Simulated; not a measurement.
A first try at a comparison of functionals at one structure of As₂S, space group I4_1/amd, using the program, Python API.

Script `xc.py`:
```python
"""Functional comparison for As2S (totals differ with the potentials too)."""

import dft as az
from ase import Atoms

atoms = Atoms(
    ["As", "As", "As", "As", "S", "S"],
    scaled_positions=[
        (0.875, 0.125, 0.75),
        (0.375, 0.125, 0.25),
        (0.875, 0.625, 0.75),
        (0.875, 0.125, 0.25),
        (0.5, 0.5, 0.0),
        (0.25, 0.75, 0.5),
    ],
    cell=[
        (-3.50648, 3.50648, 2.485919),
        (3.50648, -3.50648, 2.485919),
        (3.50648, 3.50648, -2.485919),
    ],
    pbc=True,
)
system = az.Crystal.from_ase(atoms)

setup = (
    system.calculation()
    .scf(tolerance=1e-09)
    .kpoints(mesh=(6, 6, 6))
    .occupations("fixed")
    .stress()
    .band_table()
)

rows = []
for value in ["pbesol", "lda", "pbe", "rpbe"]:
    rep = setup.functional(value).run(threads=1, backend="cpu").report
    rows.append((value, rep["free_energy_ev"] / len(rep["lattice"]["sites"]), rep["n_iterations"], sum(rep["stress_gpa"][i][i] for i in range(3)) / 3, rep["gap_by_band_count_ev"], rep["n_kpoints"]))

print("  functional   F/atom (eV)    iterations       P (GPa)  gap by band count (eV)      k-points")
for row in rows:
    print(f"{str(row[0]):>12s}  {row[1]:12.5f}  {row[2]:12d}  {row[3]:12.3f}  {row[4]:22.3f}  {row[5]:12d}")
```

`python xc.py` gives:
```text
DeckWarning: basis.ecutwfc = 420 eV, auto-derived from the records' recommended cutoffs: set by As (normal level)
DeckWarning: output.stress: scf.convergence.dr2_threshold = 1e-9 eV is looser than the 6e-10 eV advised for a printed stress (1e-10 eV for each atom of the cell: 6). What an SCF threshold leaves in a stress goes as its square root, and in the free energy as the threshold itself, and one threshold admits the most on a small cell: of the crystals measured, under no hybrid functional and no lock of the moments, on runs that ended without the residual-converged pass, on stresses that held no estimate of that error, the worst erred by over 100 MPa in a component at 1e-7 eV an atom and by under 5 at 1e-10. Set scf.convergence.dr2_threshold to 6e-10 eV or tighter. The threshold is an SCF's pass mark: one that does not reach it within its budget of iterations ends unconverged, or closes short of it on a stop that the run arms, and scf.convergence.dr2_threshold's page says what that costs each kind of run
RunWarning: iter 1: σ=0 fill of 36 bands saw a band overlap (occupied 9.9060 eV > unoccupied 9.1893 eV) — on an unconverged iterate often a transient of an unconverged empty band; one that stands at the close is told there (band_overlap_at_count); if the run fails to converge, the spectrum is likely genuinely metallic at σ=0 — use a smearing of finite width or the tetrahedron method (which not every kind of run takes: see the entry of scf.occupations.method in the input reference), with at least one empty band (raise scf.n_extra_bands, or leave it out; where the count is already the smallest k-point's plane-wave count, raise basis.ecutwfc first)
RunWarning: the bands overlap at the fill by count (36 filled at each k-point of a channel): the highest filled level, 9.909359 eV at k-index 13, stands 0.6990 eV over the lowest empty one, 9.210358 eV at k-index 26, so that a fill of the lowest levels lies lower and no gap is reported. A metal, or a carrier in a host's bands, wants a smearing of finite width or the tetrahedron method (`scf.occupations.method`). A defect's level that its images broaden is meant whole, and this fill is then the right one; a shifted mesh or single k-points narrow the overlap
Traceback (most recent call last):
  File "xc.py", line 36, in <module>
    rep = setup.functional(value).run(threads=1, backend="cpu").report
          ~~~~~~~~~~~~~~~~~~~~~~~~~~~^^^^^^^^^^^^^^^^^^^^^^^^^^
  ...
dft.NonConvergedError: did not converge after 100 iterations: dr2 = 4.30e-5 (threshold 1.00e-9), under the density mixer `msr1`, which `scf.mixing.algorithm: auto` chose by the deck's other keys (type `scf.mixing.algorithm: msr1` to keep it); at k-index 11, counted from 0 in this SCF's own list of k-points, the highest band that the last eigensolve's fill by count filled, 9.384765 eV, and the lowest that it left empty, 9.385360 eV, lay 5.948e-4 eV apart, the closest at any k-point: where those lie closer than the levels still move from one iteration to the next, and no symmetry of the run holds them equal, such a fill need not settle, and opposed starting moments at zero total moment, or else a narrow smearing, may settle it (`scf.occupations.method`, Limitations, in the input reference); raise `scf.max_iter`, which need not help a stalled SCF, or adjust the mixing (`scf.mixing`) or, under a smearing, its width (`scf.occupations.width`, in either direction: another width is another result); this SCF holds its density and magnetisation to the symmetry operations that it keeps, and cannot end on a state that breaks one of them: if the state sought breaks one, re-run with [...]
```
(Warnings from the package without file and line, shortened, repeats left out; library frames cut from the traceback.)

Find the fault and give the corrected script.

The fault: fixed occupations, though the bands overlap at this level of theory. The correction:

```diff
--- before
+++ after
@@ -28,5 +28,4 @@
     .kpoints(mesh=(6, 6, 6))
-    .occupations("fixed")
+    .occupations("fermi_dirac", width=0.05)
     .stress()
-    .band_table()
 )
@@ -36,7 +35,7 @@
     rep = setup.functional(value).run(threads=1, backend="cpu").report
-    rows.append((value, rep["free_energy_ev"] / len(rep["lattice"]["sites"]), rep["n_iterations"], sum(rep["stress_gpa"][i][i] for i in range(3)) / 3, rep["gap_by_band_count_ev"], rep["n_kpoints"]))
+    rows.append((value, rep["free_energy_ev"] / len(rep["lattice"]["sites"]), rep["n_iterations"], sum(rep["stress_gpa"][i][i] for i in range(3)) / 3, rep["n_kpoints"]))
 
-print("  functional   F/atom (eV)    iterations       P (GPa)  gap by band count (eV)      k-points")
+print("  functional   F/atom (eV)    iterations       P (GPa)      k-points")
 for row in rows:
-    print(f"{str(row[0]):>12s}  {row[1]:12.5f}  {row[2]:12d}  {row[3]:12.3f}  {row[4]:22.3f}  {row[5]:12d}")
+    print(f"{str(row[0]):>12s}  {row[1]:12.5f}  {row[2]:12d}  {row[3]:12.3f}  {row[4]:12d}")
```

With that change:

```console
$ python xc.py
DeckWarning: basis.ecutwfc = 420 eV, auto-derived from the records' recommended cutoffs: set by As (normal level)
DeckWarning: output.stress: scf.convergence.dr2_threshold = 1e-9 eV is looser than the 6e-10 eV advised for a printed stress (1e-10 eV for each atom of the cell: 6). What an SCF threshold leaves in a stress goes as its square root, and in the free energy as the threshold itself, and one threshold admits the most on a small cell: of the crystals measured, under no hybrid functional and no lock of the moments, on runs that ended without the residual-converged pass, on stresses that held no [...]
  functional   F/atom (eV)    iterations       P (GPa)      k-points
      pbesol   -3503.61576             9        -3.667            30
         lda   -3472.25371             9        -5.168            30
         pbe   -3538.03342             9        -0.146            30
        rpbe   -3543.05146             9         1.637            30
```
(Warnings from the package without file and line, shortened.)

What to keep in mind:
- For a metal this k-point mesh is coarse: on a finer one energies can move by several to tens of meV an atom and pressures by half a GPa or more, differences at one mesh by less.
- Pressure is positive in compression.
- The structure comes from a database of computed cells and needn't be a stable or known phase.
- Total energies of different functionals can't be compared; pressures, moments and gaps at this one structure can.
- Finished in 44 s on 1 thread of Arm Neoverse V1, on a shared host, peak memory 0.49 GiB.
